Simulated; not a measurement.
# Sn: how settings move the results

This session on Sn sets out to sweep the SCF threshold.

Program: an electronic-structure code. Level of theory: DFT PBEsol, scalar-relativistic, plane waves, PAW. These are calculated values, not measurements.

1 further run of the same task is left out (set aside as unsound or not needed). Runs told in other sessions of the task aren't counted.

### 1 Starting point

It takes space group I4/mmm (No. 139, tetragonal). The conventional cell has a = 3.182 Å, b = 3.182 Å, c = 5.831 Å, α = 90.00°, β = 90.00°, γ = 90.00°. Around Sn (site symmetry 4/mmm) lie 4 Sn at 3.18 Å.

Structure file:

```
CELL_PARAMETERS angstrom
-1.59075 1.59075 2.91565
1.59075 -1.59075 2.91565
1.59075 1.59075 -2.91565
ATOMIC_POSITIONS crystal
Sn 0.00000 0.00000 0.00000
```

Source of the structure: the Crystallography Open Database. It is taken as it stands there.

### 2 The base input

File input.yaml:

```yaml
crystal:
  lattice:
    - [-1.59075, 1.59075, 2.91565]
    - [1.59075, -1.59075, 2.91565]
    - [1.59075, 1.59075, -2.91565]
  atoms:
    - { symbol: Sn, position: [0.0, 0.0, 0.0] }
basis:
  ecutwfc: 420
kpoints:
  mp_grid: { grid: [18, 18, 18] }
hamiltonian:
  xc: pbesol
scf:
  occupations: { method: gaussian, width: 0.1 }
output:
  forces: true
  stress: true
  eigenvalues: true
  populations: true
```


### 3 SCF threshold: 1e-02 eV

input.yaml, as its differences from that of step 2:

```diff
@@ -15,2 +15,3 @@
   occupations: { method: gaussian, width: 0.1 }
+  convergence: { dr2_threshold: "0.01 eV" }
 output:
@@ -19,2 +20 @@
   eigenvalues: true
-  populations: true
```

Command:

```
dft run input.yaml --threads 1 --pin off --max-ram 2560MiB --backend cpu --events-out ev --progress --plain --runs-dir out
```

The program printed:

```text
Warning: scf.convergence.dr2_threshold = 1e-2 eV is looser than this run's default, which is 1e-7 eV or tighter. The error in the forces grows as the threshold's square root, so leave the key out unless less accurate forces are enough
Warning: output.stress: scf.convergence.dr2_threshold = 1e-2 eV is looser than the 1e-10 eV advised for a printed stress (1e-10 eV for each atom of the cell: 1). What an SCF threshold leaves in a stress goes as its square root, and in the free energy as the threshold itself, and one threshold admits the most on a small cell: of the crystals measured, under no hybrid functional and no lock of the moments, on runs that ended without the residual-converged pass, on stresses that held no estimate of that error, the worst erred by over 100 MPa in a component at 1e-7 eV an atom and by under 5 at 1e-10. Set scf.convergence.dr2_threshold to 1e-10 eV or tighter. The threshold is an SCF's pass mark: one that does not reach it within its budget of iterations ends unconverged, or closes short of it on a stop that the run arms, and scf.convergence.dr2_threshold's page says what that costs each kind of run
Warning: RAYON_NUM_THREADS=1 ignored (pool sized by the plan → 1); use --threads N
Engine: dft, x86_64-unknown-linux-gnu
Pseudopotentials: kind: paw
Pseudopotential: Sn, paw, valence charge 14, recommended cutoff 420 eV (normal), Sn.paw
Functional definition: PBEsol
  exchange = pbesol_x
  correlation = pbesol_c
Crystal: 1 atoms, lattice volume = 29.512 Å³
Basis set: ecut = 420 eV, 581 PW (Γ), exchange–correlation on 50×50×50 points (8 copies of the dense FFT grid, shifted against one another)
Bands: 11, of which v1, the nominal top of the filled ones, is band 7 counted from 1 (6 counted from 0)
Symmetry: 16 space group operations
Space group: I4/mmm (ITA 139), of the structure as read, at distance tolerance 3.1e-5 Å
k-points: 480 of 5832
Non-local potential: Sn, projectors of the file, l = 0: 2, l = 1: 2, l = 2: 2, l = 3: 2
PAW form: soft (Blöchl's): semilocal exchange-correlation on the pseudo side does not see the compensation charge
PAW frozen core: Sn, regenerated for the run's functional, and the local potential with it (the file was generated under x = pbe(κ = 0.804, μ = 0.2195149727645171), c = pbe(β = 0.06672455060314922))
PAW one-centre angular grid: Sn, 590 points (default); XC on 64 Gauss nodes
Initial density: superposition of atomic densities (neutral atoms: chi_scale 0, normalization atom), corrected by the library's trained network
Initial wavefunctions: pseudopotential atomic-orbital guess
Functional: x = pbesol(κ = 0.804, μ = 0.12345679012345678), c = pbesol(β = 0.046)
SCF iter   1: F=—  HF=-5949.681921 eV  |F-HF|=—  |Δ(HF+E_count)|=         —  Δρ=2.65e-3  dr2=1.26e-3  ethr=1.77e-3  ⟨swp⟩=5.0  Hψ=31108  notcnv=0
preconditioner: auto → Kerker (q_TF=auto, 2.409 Å⁻¹)  [metal: Δε(μ)=0.014 eV  Ē_g=22.701 eV  σ=0.100 eV  W_gap=0.08  n_scr=10 (ndim 8)  ℏωp=25.6 eV  f_vac=0.000  D(μ)=0.59/eV (n_scr^D=0)]
iter 2 did not close the SCF: its close was put off for the readings that it lacked (scf_convergence_deferred on its scf_iter line)
SCF iter   2: F=-5949.680495 eV  HF=-5949.680741 eV  |F-HF|=2.46e-4  |Δ(HF+E_count)|=   1.18e-3  Δρ=1.27e-3  dr2=3.37e-4  ethr=9.01e-6  ⟨swp⟩=2.1  Hψ=10198  notcnv=0
iter 3 did not close the SCF: its close was put off for the readings that it lacked (scf_convergence_deferred on its scf_iter line)
SCF iter   3: F=-5949.680618 eV  HF=-5949.680627 eV  |F-HF|=9.18e-6  |Δ(HF+E_count)|=   1.14e-4  Δρ=1.82e-4  dr2=8.44e-6  ethr=2.41e-6  ⟨swp⟩=2.0  Hψ=8526  notcnv=0
iter 4 did not close the SCF: its close was put off for the readings that it lacked (scf_convergence_deferred on its scf_iter line)
SCF iter   4: F=-5949.680616 eV  HF=-5949.680626 eV  |F-HF|=9.97e-6  |Δ(HF+E_count)|=   9.43e-7  Δρ=1.59e-4  dr2=6.85e-6  ethr=6.03e-8  ⟨swp⟩=2.0  Hψ=8549  notcnv=0
iter 5 did not close the SCF: its close was put off for the readings that it lacked (scf_convergence_deferred on its scf_iter line)
SCF iter   5: F=-5949.680620 eV  HF=-5949.680621 eV  |F-HF|=1.19e-6  |Δ(HF+E_count)|=   4.59e-6  Δρ=4.76e-5  dr2=8.54e-7  ethr=4.90e-8  ⟨swp⟩=2.2  Hψ=8101  notcnv=0
SCF iter   6: F=-5949.680621 eV  HF=-5949.680621 eV  |F-HF|=2.45e-8  |Δ(HF+E_count)|=   6.16e-7  Δρ=8.36e-6  dr2=2.56e-8  ethr=6.10e-9  ⟨swp⟩=2.1  Hψ=20530  notcnv=0
SCF 1 converged in 6 iterations: F = -5949.680621 eV  dr2 = 2.56e-8
SCF converged after 6 iterations
Free energy (F): -5949.680621 eV
Harris-Foulkes:  -5949.680621 eV  (|F-HF|=2.45e-8)
Internal energy: -5949.677670 eV  (E = F + TS)
E sigma→0 (E₀):  -5949.679145 eV
Entropy (-TS):   -0.002951 eV (-2.951 meV/atom)
Fermi energy:    9.554637 eV
--- Per-component energies (eV) ---
  E_band       = -98.038496
  E_kinetic    = 185.497260
  E_local      = -890.431350  (includes V_loc(G=0)·N_el)
  E_nonlocal   = -30.963202
  E_hartree    = 543.193789
  E_xc         = -379.151678
  E_vxc        = -96.602904  (∫ρ·V_xc dr)
  E_paw        = -4063.378651  (= ΣΔE_a)
  E_vpaw       = -351.932737  (= ΣTr[D̂ρ^β])
  E_aug_tail   = -0.000000  (compensation charges beyond the density's cutoff)
  E_ewald      = -1314.728677
  E_core_change = 0.284840  (= ΣΔE_core)
  E_smearing   = -0.002951  (= −TS)
  E_closure    = -0.000000  (closes the sum)
  Σ components = -5949.680621   (vs F -5949.680621, Δ=0.00e0)
--- Forces (eV/Å), atoms counted from 1 ---
  atom   1  Sn     0.00000000     0.00000000     0.00000000
  max |Σ_I F_I| component: 7.89e-31 eV/Å
--- Stress (GPa, compression-positive) ---
       -3.308266      -0.000000       0.000000
       -0.000000      -3.308266       0.000000
        0.000000       0.000000      -5.699424
  P = ⅓ Tr σ = -4.1053 GPa (-41.053 kbar)
--- Band table (eV; the first three rows and the last of 480) ---
  k-point 0: bands = ["-12.0125", "-11.9285", "-11.8416", "-11.8416", "-11.7555", "-1.0487", "15.2959", "16.7989", "16.7989", "20.0969", "20.5884"]
  k-point 1: bands = ["-12.0024", "-11.9243", "-11.8446", "-11.8415", "-11.7597", "-0.9546", "15.2141", "16.1919", "16.3934", "19.8573", "20.1589"]
  k-point 2: bands = ["-11.9730", "-11.9123", "-11.8530", "-11.8410", "-11.7718", "-0.6720", "14.9332", "15.0168", "15.4800", "18.7248", "19.6643"]
  k-point 479: bands = ["-12.0371", "-11.9403", "-11.7788", "-11.7788", "-11.7427", "2.2816", "5.3144", "13.8046", "13.8046", "17.1345", "17.4068"]
```

Run time: 9 s. Hardware: 1 thread of Intel Xeon Platinum 8259CL at 2.50GHz (Skylake/Cascade Lake), shared host; peak memory 0.48 GiB.

This run gives -5949.6791 eV/atom at zero smearing, pressure -4.11 GPa and no gap on the mesh. The log warns that the SCF threshold is loose for the forces.

### 4 SCF threshold: 1e-06 eV

input.yaml, as its differences from that of step 3:

```diff
@@ -15,3 +15,3 @@
   occupations: { method: gaussian, width: 0.1 }
-  convergence: { dr2_threshold: "0.01 eV" }
+  convergence: { dr2_threshold: "1e-06 eV" }
 output:
```

Command:

```
dft run input.yaml --threads 1 --pin off --max-ram 2560MiB --backend cpu --events-out ev --progress --plain --runs-dir out
```

The program printed:

```text
Warning: scf.convergence.dr2_threshold = 1e-6 eV is looser than this run's default, which is 1e-7 eV or tighter. The error in the forces grows as the threshold's square root, so leave the key out unless less accurate forces are enough
Warning: output.stress: scf.convergence.dr2_threshold = 1e-6 eV is looser than the 1e-10 eV advised for a printed stress (1e-10 eV for each atom of the cell: 1). What an SCF threshold leaves in a stress goes as its square root, and in the free energy as the threshold itself, and one threshold admits the most on a small cell: of the crystals measured, under no hybrid functional and no lock of the moments, on runs that ended without the residual-converged pass, on stresses that held no estimate of that error, the worst erred by over 100 MPa in a component at 1e-7 eV an atom and by under 5 at 1e-10. Set scf.convergence.dr2_threshold to 1e-10 eV or tighter. The threshold is an SCF's pass mark: one that does not reach it within its budget of iterations ends unconverged, or closes short of it on a stop that the run arms, and scf.convergence.dr2_threshold's page says what that costs each kind of run
Warning: RAYON_NUM_THREADS=1 ignored (pool sized by the plan → 1); use --threads N
[... 6 set-up lines as earlier in the session ...]
Crystal: 1 atoms, lattice volume = 29.512 Å³
Basis set: ecut = 420 eV, 581 PW (Γ), exchange–correlation on 50×50×50 points (8 copies of the dense FFT grid, shifted against one another)
Bands: 11, of which v1, the nominal top of the filled ones, is band 7 counted from 1 (6 counted from 0)
[... 2 set-up lines as earlier in the session ...]
k-points: 480 of 5832
[... 7 set-up lines as earlier in the session ...]
SCF iter   1: F=—  HF=-5949.681921 eV  |F-HF|=—  |Δ(HF+E_count)|=         —  Δρ=2.65e-3  dr2=1.26e-3  ethr=1.77e-3  ⟨swp⟩=5.0  Hψ=31108  notcnv=0
preconditioner: auto → Kerker (q_TF=auto, 2.409 Å⁻¹)  [metal: Δε(μ)=0.014 eV  Ē_g=22.701 eV  σ=0.100 eV  W_gap=0.08  n_scr=10 (ndim 8)  ℏωp=25.6 eV  f_vac=0.000  D(μ)=0.59/eV (n_scr^D=0)]
SCF iter   2: F=—  HF=-5949.680741 eV  |F-HF|=—  |Δ(HF+E_count)|=   1.18e-3  Δρ=1.27e-3  dr2=3.37e-4  ethr=9.01e-6  ⟨swp⟩=2.1  Hψ=10203  notcnv=0
SCF iter   3: F=—  HF=-5949.680627 eV  |F-HF|=—  |Δ(HF+E_count)|=   1.15e-4  Δρ=1.82e-4  dr2=8.43e-6  ethr=2.41e-6  ⟨swp⟩=2.0  Hψ=8526  notcnv=0
SCF iter   4: F=—  HF=-5949.680626 eV  |F-HF|=—  |Δ(HF+E_count)|=   9.41e-7  Δρ=1.58e-4  dr2=6.84e-6  ethr=6.02e-8  ⟨swp⟩=2.0  Hψ=8549  notcnv=0
iter 5 did not close the SCF: its close was put off for the readings that it lacked (scf_convergence_deferred on its scf_iter line)
SCF iter   5: F=-5949.680620 eV  HF=-5949.680621 eV  |F-HF|=1.18e-6  |Δ(HF+E_count)|=   4.58e-6  Δρ=4.76e-5  dr2=8.54e-7  ethr=4.89e-8  ⟨swp⟩=2.2  Hψ=8089  notcnv=0
SCF iter   6: F=-5949.680621 eV  HF=-5949.680621 eV  |F-HF|=2.43e-8  |Δ(HF+E_count)|=   6.16e-7  Δρ=8.33e-6  dr2=2.54e-8  ethr=6.10e-9  ⟨swp⟩=3.8  Hψ=23178  notcnv=0
SCF 1 converged in 6 iterations: F = -5949.680621 eV  dr2 = 2.54e-8
SCF converged after 6 iterations
Free energy (F): -5949.680621 eV
Harris-Foulkes:  -5949.680621 eV  (|F-HF|=2.43e-8)
Internal energy: -5949.677670 eV  (E = F + TS)
E sigma→0 (E₀):  -5949.679145 eV
Entropy (-TS):   -0.002951 eV (-2.951 meV/atom)
Fermi energy:    9.554637 eV
--- Per-component energies (eV) ---
  E_band       = -98.038520
  E_kinetic    = 185.497255
  E_local      = -890.431354  (includes V_loc(G=0)·N_el)
  E_nonlocal   = -30.963197
  E_hartree    = 543.193797
  E_xc         = -379.151673
  E_vxc        = -96.602898  (∫ρ·V_xc dr)
  E_paw        = -4063.378661  (= ΣΔE_a)
  E_vpaw       = -351.932753  (= ΣTr[D̂ρ^β])
  E_aug_tail   = -0.000000  (compensation charges beyond the density's cutoff)
  E_ewald      = -1314.728677
  E_core_change = 0.284840  (= ΣΔE_core)
  E_smearing   = -0.002951  (= −TS)
  E_closure    = 0.000000  (closes the sum)
  Σ components = -5949.680621   (vs F -5949.680621, Δ=0.00e0)
--- Forces (eV/Å), atoms counted from 1 ---
  atom   1  Sn     0.00000000     0.00000000     0.00000000
  max |Σ_I F_I| component: 7.89e-31 eV/Å
--- Stress (GPa, compression-positive) ---
       -3.308297       0.000000       0.000000
        0.000000      -3.308297       0.000000
        0.000000      -0.000000      -5.699510
  P = ⅓ Tr σ = -4.1054 GPa (-41.054 kbar)
--- Band table (eV; the first three rows and the last of 480) ---
  k-point 0: bands = ["-12.0125", "-11.9285", "-11.8416", "-11.8416", "-11.7555", "-1.0487", "15.2959", "16.7989", "16.7989", "20.0969", "20.5884"]
  k-point 1: bands = ["-12.0024", "-11.9243", "-11.8446", "-11.8415", "-11.7597", "-0.9546", "15.2141", "16.1919", "16.3934", "19.8573", "20.1589"]
  k-point 2: bands = ["-11.9730", "-11.9123", "-11.8530", "-11.8410", "-11.7718", "-0.6720", "14.9332", "15.0168", "15.4800", "18.7248", "19.6643"]
  k-point 479: bands = ["-12.0371", "-11.9403", "-11.7788", "-11.7788", "-11.7427", "2.2816", "5.3144", "13.8046", "13.8046", "17.1345", "17.4068"]
```

Wall time 9.2 s (1 thread of Intel Xeon Platinum 8259CL at 2.50GHz (Skylake/Cascade Lake), shared host); peak memory 0.49 GiB.

This run gives -5949.6791 eV/atom at zero smearing, pressure -4.11 GPa and no gap on the mesh. The log warns that the SCF threshold is loose for the forces.

### 5 SCF threshold: 1e-07 eV

input.yaml, as its differences from that of step 4:

```diff
@@ -15,3 +15,3 @@
   occupations: { method: gaussian, width: 0.1 }
-  convergence: { dr2_threshold: "1e-06 eV" }
+  convergence: { dr2_threshold: "1e-07 eV" }
 output:
```

Command:

```
dft run input.yaml --threads 1 --pin off --max-ram 2560MiB --backend cpu --events-out ev --progress --plain --runs-dir out
```

The program printed:

```text
Warning: output.stress: scf.convergence.dr2_threshold = 1e-7 eV (the SCF's general default) is looser than the 1e-10 eV advised for a printed stress (1e-10 eV for each atom of the cell: 1). What an SCF threshold leaves in a stress goes as its square root, and in the free energy as the threshold itself, and one threshold admits the most on a small cell: of the crystals measured, under no hybrid functional and no lock of the moments, on runs that ended without the residual-converged pass, on stresses that held no estimate of that error, the worst erred by over 100 MPa in a component at 1e-7 eV an atom and by under 5 at 1e-10. Set scf.convergence.dr2_threshold to 1e-10 eV or tighter. The threshold is an SCF's pass mark: one that does not reach it within its budget of iterations ends unconverged, or closes short of it on a stop that the run arms, and scf.convergence.dr2_threshold's page says what that costs each kind of run
Warning: RAYON_NUM_THREADS=1 ignored (pool sized by the plan → 1); use --threads N
[... 6 set-up lines as earlier in the session ...]
Crystal: 1 atoms, lattice volume = 29.512 Å³
Basis set: ecut = 420 eV, 581 PW (Γ), exchange–correlation on 50×50×50 points (8 copies of the dense FFT grid, shifted against one another)
Bands: 11, of which v1, the nominal top of the filled ones, is band 7 counted from 1 (6 counted from 0)
[... 2 set-up lines as earlier in the session ...]
k-points: 480 of 5832
[... 7 set-up lines as earlier in the session ...]
SCF iter   1: F=—  HF=-5949.681921 eV  |F-HF|=—  |Δ(HF+E_count)|=         —  Δρ=2.65e-3  dr2=1.26e-3  ethr=1.77e-3  ⟨swp⟩=5.0  Hψ=31108  notcnv=0
preconditioner: auto → Kerker (q_TF=auto, 2.409 Å⁻¹)  [metal: Δε(μ)=0.014 eV  Ē_g=22.701 eV  σ=0.100 eV  W_gap=0.08  n_scr=10 (ndim 8)  ℏωp=25.6 eV  f_vac=0.000  D(μ)=0.59/eV (n_scr^D=0)]
SCF iter   2: F=—  HF=-5949.680741 eV  |F-HF|=—  |Δ(HF+E_count)|=   1.18e-3  Δρ=1.27e-3  dr2=3.37e-4  ethr=9.01e-6  ⟨swp⟩=2.1  Hψ=10203  notcnv=0
SCF iter   3: F=—  HF=-5949.680627 eV  |F-HF|=—  |Δ(HF+E_count)|=   1.14e-4  Δρ=1.82e-4  dr2=8.43e-6  ethr=2.41e-6  ⟨swp⟩=2.0  Hψ=8526  notcnv=0
SCF iter   4: F=—  HF=-5949.680626 eV  |F-HF|=—  |Δ(HF+E_count)|=   1.30e-6  Δρ=1.58e-4  dr2=6.84e-6  ethr=6.02e-8  ⟨swp⟩=2.0  Hψ=8549  notcnv=0
SCF iter   5: F=—  HF=-5949.680621 eV  |F-HF|=—  |Δ(HF+E_count)|=   4.58e-6  Δρ=4.76e-5  dr2=8.54e-7  ethr=4.89e-8  ⟨swp⟩=2.2  Hψ=8099  notcnv=0
SCF iter   6: F=-5949.680621 eV  HF=-5949.680621 eV  |F-HF|=2.42e-8  |Δ(HF+E_count)|=   6.16e-7  Δρ=8.32e-6  dr2=2.54e-8  ethr=7.14e-10  ⟨swp⟩=4.2  Hψ=24773  notcnv=0
SCF 1 converged in 6 iterations: F = -5949.680621 eV  dr2 = 2.54e-8
SCF converged after 6 iterations
Free energy (F): -5949.680621 eV
Harris-Foulkes:  -5949.680621 eV  (|F-HF|=2.42e-8)
Internal energy: -5949.677670 eV  (E = F + TS)
E sigma→0 (E₀):  -5949.679145 eV
Entropy (-TS):   -0.002951 eV (-2.951 meV/atom)
Fermi energy:    9.554637 eV
--- Per-component energies (eV) ---
  E_band       = -98.038522
  E_kinetic    = 185.497254
  E_local      = -890.431354  (includes V_loc(G=0)·N_el)
  E_nonlocal   = -30.963197
  E_hartree    = 543.193798
  E_xc         = -379.151672
  E_vxc        = -96.602897  (∫ρ·V_xc dr)
  E_paw        = -4063.378662  (= ΣΔE_a)
  E_vpaw       = -351.932755  (= ΣTr[D̂ρ^β])
  E_aug_tail   = -0.000000  (compensation charges beyond the density's cutoff)
  E_ewald      = -1314.728677
  E_core_change = 0.284840  (= ΣΔE_core)
  E_smearing   = -0.002951  (= −TS)
  E_closure    = -0.000000  (closes the sum)
  Σ components = -5949.680621   (vs F -5949.680621, Δ=0.00e0)
--- Forces (eV/Å), atoms counted from 1 ---
  atom   1  Sn     0.00000000     0.00000000     0.00000000
  max |Σ_I F_I| component: 1.58e-30 eV/Å
--- Stress (GPa, compression-positive) ---
       -3.308307       0.000000       0.000000
        0.000000      -3.308307       0.000000
        0.000000      -0.000000      -5.699518
  P = ⅓ Tr σ = -4.1054 GPa (-41.054 kbar)
--- Band table (eV; the first three rows and the last of 480) ---
  k-point 0: bands = ["-12.0125", "-11.9285", "-11.8416", "-11.8416", "-11.7555", "-1.0487", "15.2959", "16.7989", "16.7989", "20.0969", "20.5884"]
  k-point 1: bands = ["-12.0024", "-11.9243", "-11.8446", "-11.8415", "-11.7597", "-0.9546", "15.2141", "16.1919", "16.3934", "19.8573", "20.1589"]
  k-point 2: bands = ["-11.9730", "-11.9123", "-11.8530", "-11.8410", "-11.7718", "-0.6720", "14.9332", "15.0168", "15.4800", "18.7248", "19.6643"]
  k-point 479: bands = ["-12.0371", "-11.9403", "-11.7788", "-11.7788", "-11.7427", "2.2816", "5.3144", "13.8046", "13.8046", "17.1345", "17.4068"]
```

Wall time 8.6 s (1 thread of Intel Xeon Platinum 8259CL at 2.50GHz (Skylake/Cascade Lake), shared host); peak memory 0.47 GiB.

Read-out: -5949.6791 eV/atom at zero smearing, pressure -4.11 GPa and no gap on the mesh.

(Continued in part 2 of 2.)
